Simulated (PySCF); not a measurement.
# CF3CH2CN: NMR shifts and spin-spin couplings

Aim: predict the NMR shifts and spin-spin couplings of CF3CH2CN (`N#CCC(F)(F)F`).

Computed with PySCF 2.14.0, with density-fitted response routines of our own, on a single molecule in the gas phase. Atoms count from 0, in the outputs and in this text.

**What was measured.**

From G. Saielli, R. Bini, A. Bagno, Computational 19F NMR. 2. Organic compounds, RSC Adv. 2014, ESI (exp. from Berger-Braun-Kalinowski 1994 and Everett 1995): 19F shift of F4, F5, F6 against CFCl3 (phase not stated) -66.8 ppm.

The results are compared with them further down.

### Step 1. The molecule as given

9 atoms, charge 0, multiplicity 1; geometry from: GFN2-xTB.

Bonds of the start (Å): N0–C1 1.14, C1–C2 1.45, C2–C3 1.53, C3–F4 1.34, C3–F5 1.34, C3–F6 1.34, C2–H7 1.09, C2–H8 1.09.

### Step 2. NMR shieldings: PBE0/pcSseg-1

Job settings and geometry (Å):

```
{"job": {"kind": "nmr", "xc": "PBE0", "basis": "pcSseg-1"}, "charge": 0, "multiplicity": 1}
N      2.614661     0.099760    -0.004362
C      1.502474     0.348893    -0.030283
C      0.091891     0.667081    -0.065744
C     -0.754659    -0.596238     0.050658
F     -0.546099    -1.243794     1.200231
F     -2.061611    -0.296970     0.006701
F     -0.523132    -1.460836    -0.940834
H     -0.158879     1.327399     0.769808
H     -0.151084     1.160699    -1.011353
```

With the program's defaults for keys left out, this is: GIAO PBE0/pcSseg-1 NMR shielding, non-relativistic, gas phase.

What it wrote:

```text
coarse grid: 8824 points
cycle   1  E = -469.0452519234  dE =  1.169e+00  |g| = 9.645e-01  |ddm| = 2.717e+00
cycle   2  E = -468.6950378616  dE =  3.502e-01  |g| = 1.707e+00  |ddm| = 1.535e+00
cycle   3  E = -469.2018231321  dE = -5.068e-01  |g| = 2.657e-01  |ddm| = 1.102e+00
cycle   4  E = -469.2149504995  dE = -1.313e-02  |g| = 8.428e-02  |ddm| = 1.900e-01
cycle   5  E = -469.2163615343  dE = -1.411e-03  |g| = 1.617e-02  |ddm| = 6.397e-02
cycle   6  E = -469.2164134749  dE = -5.194e-05  |g| = 2.188e-03  |ddm| = 1.217e-02
cycle   7  E = -469.2164144386  dE = -9.637e-07  |g| = 5.307e-04  |ddm| = 1.828e-03
final grid: 90176 points
cycle   8  E = -469.2754029101  dE = -3.553e-05  |g| = 5.906e-03  |ddm| = 1.945e-02
cycle   9  E = -469.2753994733  dE =  3.437e-06  |g| = 7.806e-03  |ddm| = 8.164e-03
cycle  10  E = -469.2754097992  dE = -1.033e-05  |g| = 8.387e-04  |ddm| = 4.164e-03
cycle  11  E = -469.2754098924  dE = -9.320e-08  |g| = 4.560e-04  |ddm| = 8.119e-04
cycle  12  E = -469.2754099296  dE = -3.714e-08  |g| = 1.713e-04  |ddm| = 3.491e-04
cycle  13  E = -469.2754099356  dE = -6.030e-09  |g| = 2.296e-05  |ddm| = 1.014e-04
cycle  14  E = -469.2754099357  dE = -1.085e-10  |g| = 4.889e-06  |ddm| = 1.767e-05
converged SCF energy = -469.2754099357

GIAO shielding tensors (ppm)
atom      isotropic    diamagn.    paramagn.     s11        s22        s33       span
  0 N      -44.646     338.661    -383.307   -227.981   -211.849    305.892    533.873
  1 C       71.263     260.503    -189.240    -38.944    -38.796    291.529    330.474
  2 C      160.312     249.328     -89.016    145.730    154.353    180.852     35.122
  3 C       54.510     238.607    -184.097     52.020     54.742     56.768      4.748
  4 F      248.436     473.094    -224.658    166.363    245.709    333.236    166.873
  5 F      246.947     471.708    -224.761    163.072    239.769    337.999    174.927
  6 F      248.811     473.066    -224.255    166.812    246.383    333.238    166.425
  7 H       28.652      27.473       1.179     24.418     27.836     33.702      9.284
  8 H       28.652      27.466       1.186     24.391     27.853     33.712      9.321
```

It took 14 s on 1 thread, shared host.

Shifts follow as δ = σ(reference) − σ, with reference shieldings (ppm) from runs at the same level and on the same kind of geometry: 1H TMS 31.72, 13C TMS 186.9, 19F CFCl3 170.9, 15N NH3 267.7. The references are single molecules in the gas phase, so shifts against H2O, NH3, PH3, H3PO4 or CFCl3 are not on the usual liquid scales and can be off by tens of ppm. Atoms listed in one row are averaged.

```
     atoms                            environment  σ (ppm)  δ (ppm)  δ scaled to CDCl3  measured
        C3                             CF3 carbon     54.5    132.4              127.3         –
        C1                         nitrile carbon     71.3    115.7              111.0         –
        C2                 sp3 CH2 α to a nitrile    160.3     26.6               24.1         –
    H7, H8  hydrogen on an sp3 CH2 α to a nitrile    28.65     3.06               2.99         –
        N0                       nitrile nitrogen    -44.6    312.4                  –         –
F4, F5, F6                fluorine of a CF3 group    248.1    -77.1                  –     -66.8
```

The scaled column applies a straight-line fit of computed shieldings to shifts measured in CDCl3, and one for carbons that bear F (root-mean-square error 0.16 ppm for H, 1.9 ppm for C).

Sources of the measured values: G. Saielli, R. Bini, A. Bagno, Computational 19F NMR. 2. Organic compounds, RSC Adv. 2014, ESI (exp. from Berger-Braun-Kalinowski 1994 and Everett 1995), against CFCl3.

The run also stored atomic charges by several schemes (e):

```
     atoms  Mulliken    IAO  Hirshfeld  ESP fit
        N0     -0.22  -0.21      -0.20    -0.45
        C1      0.06   0.14       0.08     0.48
        C2     -0.25  -0.35      -0.06    -0.59
        C3      0.78   0.82       0.27     0.67
F4, F5, F6     -0.26  -0.27      -0.09    -0.19
```

Mayer bond orders: N0–C1 3.06, C1–C2 0.98, C2–C3 1.01, C3–F4 1.02, C3–F5 1.00, C3–F6 1.02.

### Step 3. Indirect couplings: B3LYP/pcJ-1

The job, as its differences from that of step 2:

```diff
@@ -1,2 +1,2 @@
-{"job": {"kind": "nmr", "xc": "PBE0", "basis": "pcSseg-1"}, "charge": 0, "multiplicity": 1}
+{"job": {"kind": "j", "xc": "B3LYP", "basis": "pcJ-1"}, "charge": 0, "multiplicity": 1}
 N      2.614661     0.099760    -0.004362
```

Level: B3LYP/pcJ-1 indirect spin-spin coupling, non-relativistic, gas phase.

What it wrote:

```text
coarse grid: 8824 points
cycle   1  E = -469.5563272497  dE =  1.115e+00  |g| = 1.021e+00  |ddm| = 2.681e+00
cycle   2  E = -469.1012702497  dE =  4.551e-01  |g| = 1.916e+00  |ddm| = 1.651e+00
cycle   3  E = -469.7199421766  dE = -6.187e-01  |g| = 3.060e-01  |ddm| = 1.209e+00
cycle   4  E = -469.7365334845  dE = -1.659e-02  |g| = 1.097e-01  |ddm| = 2.205e-01
cycle   5  E = -469.7388805232  dE = -2.347e-03  |g| = 2.215e-02  |ddm| = 8.061e-02
cycle   6  E = -469.7389797218  dE = -9.920e-05  |g| = 2.758e-03  |ddm| = 1.595e-02
cycle   7  E = -469.7389811209  dE = -1.399e-06  |g| = 7.761e-04  |ddm| = 2.221e-03
final grid: 90176 points
cycle   8  E = -469.7997183883  dE = -1.643e-04  |g| = 6.574e-03  |ddm| = 1.483e-02
cycle   9  E = -469.7997118574  dE =  6.531e-06  |g| = 9.124e-03  |ddm| = 7.875e-03
cycle  10  E = -469.7997243742  dE = -1.252e-05  |g| = 1.375e-03  |ddm| = 4.826e-03
cycle  11  E = -469.7997244614  dE = -8.721e-08  |g| = 1.199e-03  |ddm| = 1.506e-03
cycle  12  E = -469.7997247449  dE = -2.834e-07  |g| = 2.081e-04  |ddm| = 7.354e-04
cycle  13  E = -469.7997247537  dE = -8.843e-09  |g| = 1.534e-05  |ddm| = 1.206e-04
cycle  14  E = -469.7997247537  dE = -3.911e-11  |g| = 7.144e-06  |ddm| = 1.551e-05
converged SCF energy = -469.7997247537

Indirect spin-spin couplings (Hz)
  i      j    bonds     total        FC       PSO       DSO        SD
  0 N    1 C    1    -21.958   -14.967    -0.340    -0.009    -6.642
  0 N    2 C    2      2.985     2.694     0.323     0.063    -0.095
  0 N    3 C    3     -0.959    -0.847    -0.016     0.014    -0.111
  0 N    5 F    4      0.531     0.232    -0.052     0.152     0.199
  0 N    7 H    3     -1.515    -1.328    -0.413     0.196     0.030
  0 N    8 H    3     -1.513    -1.327    -0.411     0.196     0.030
  1 C    2 C    1     72.264    73.101    -1.610     0.286     0.487
  1 C    3 C    2     -4.023    -3.901    -0.113     0.138    -0.147
  1 C    4 F    3     -1.041    -1.073    -0.218     0.168     0.083
  1 C    5 F    3     10.527    10.282     0.555    -0.274    -0.036
  1 C    6 F    3     -1.016    -1.034    -0.238     0.173     0.083
  1 C    7 H    2    -10.405   -10.560    -0.022     0.040     0.137
  1 C    8 H    2    -10.399   -10.553    -0.022     0.040     0.136
  2 C    3 C    1     66.967    66.858    -1.378     0.414     1.073
  2 C    4 F    2     30.515    33.552    -4.192     0.032     1.124
  2 C    5 F    2     42.146    45.779    -4.212     0.057     0.522
  2 C    6 F    2     30.243    33.246    -4.179     0.030     1.146
  2 C    7 H    1    145.510   143.851     0.467     1.042     0.150
  2 C    8 H    1    145.521   143.861     0.468     1.042     0.150
  3 C    4 F    1   -351.855  -323.742   -38.060     1.410     8.537
  3 C    5 F    1   -342.384  -317.249   -35.755     1.391     9.230
  3 C    6 F    1   -352.336  -324.128   -38.128     1.410     8.510
  3 C    7 H    2     -7.834    -7.944    -0.327     0.356     0.082
  3 C    8 H    2     -7.780    -7.891    -0.325     0.354     0.082
  4 F    5 F    2     70.842    48.256   -28.102    -0.415    51.103
  4 F    6 F    2     57.518    44.532   -35.599    -0.393    48.978
  4 F    7 H    3      0.541     0.392     0.488     0.074    -0.413
  4 F    8 H    3     22.511    23.325     1.333    -2.130    -0.017
  5 F    6 F    2     70.247    47.911   -28.329    -0.416    51.081
  5 F    7 H    3     -0.522    -0.315     0.248     0.091    -0.547
  5 F    8 H    3     -0.349    -0.117     0.215     0.112    -0.558
  6 F    7 H    3     22.189    23.005     1.329    -2.131    -0.013
  6 F    8 H    3      0.223     0.041     0.529     0.037    -0.385
  7 H    8 H    2    -17.502   -17.927     2.158    -1.970     0.235
```

It took 42 s on 1 thread, shared host.

A choice of the couplings up to four bonds, sorted by the number of bonds, with means over like pairs; isotopes 13C, 19F, 1H, 15N:

```
 pair  bonds  J (Hz)  Fermi contact (Hz)
C3–F4      1  -348.9              -321.7
C2–H7      1   145.5               143.9
C1–C2      1    72.3                73.1
C2–C3      1    67.0                66.9
N0–C1      1   -22.0               -15.0
F4–F5      2    66.2                46.9
C2–F4      2    34.3                37.5
H7–H8      2   -17.5               -17.9
C1–H7      2   -10.4               -10.6
C3–H7      2    -7.8                -7.9
C1–C3      2    -4.0                -3.9
N0–C2      2     3.0                 2.7
F4–H7      3     7.4                 7.7
C1–F4      3     2.8                 2.7
N0–H7      3    -1.5                -1.3
```

Quadrupole couplings from the field gradients of the same density:

```
atom  isotope  eQq/h (MHz)     η
  N0      14N       -4.875  0.08
```

Shifts (PBE0/pcSseg-1, scaled to CDCl3) and these couplings together give the proton spectrum at 600 MHz below. H–H couplings in it are scaled by factors fitted to measured ones, so they differ from the table.

1H NMR δ 2.99 (q, J = 7.4 Hz, 2H). The letters are first-order; like nuclei with unlike couplings give more lines.

### Step 4. Outcome

| quantity | value |
| --- | --- |
| 13C shifts against TMS (PBE0/pcSseg-1) | 132.4, 115.7, 26.6 ppm |
| 1H shifts against TMS (PBE0/pcSseg-1, means over atoms taken as alike) | 3.06 ppm |
| 15N shifts against NH3 (PBE0/pcSseg-1) | 312.4 ppm |
| 19F shifts against CFCl3 (PBE0/pcSseg-1, means over atoms taken as alike) | -77.1 ppm |
| measured, and computed on the same scale | F4 δ -66.8, -77.1 ppm |
| largest coupling of the table (B3LYP/pcJ-1) | 1J(C,F) C3–F4, -348.9 Hz |

At PBE0/pcSseg-1: The largest span, 534 ppm, is at N0, where the paramagnetic term is -383 ppm. The one measured 19F shift is missed by -10.3 ppm (computed less measured, unscaled). Vibration, temperature and solvent are missing from the calculation, and it holds one conformer, so part of the miss against the measured shifts is not the functional's. In the run at B3LYP/pcJ-1, the largest coupling of the table is C3–F4 (mean over like pairs), -348.9 Hz, of which the Fermi-contact term gives -321.7 Hz. Density functionals describe couplings to fluorine poorly, F–F couplings above all, so those rows are rough.
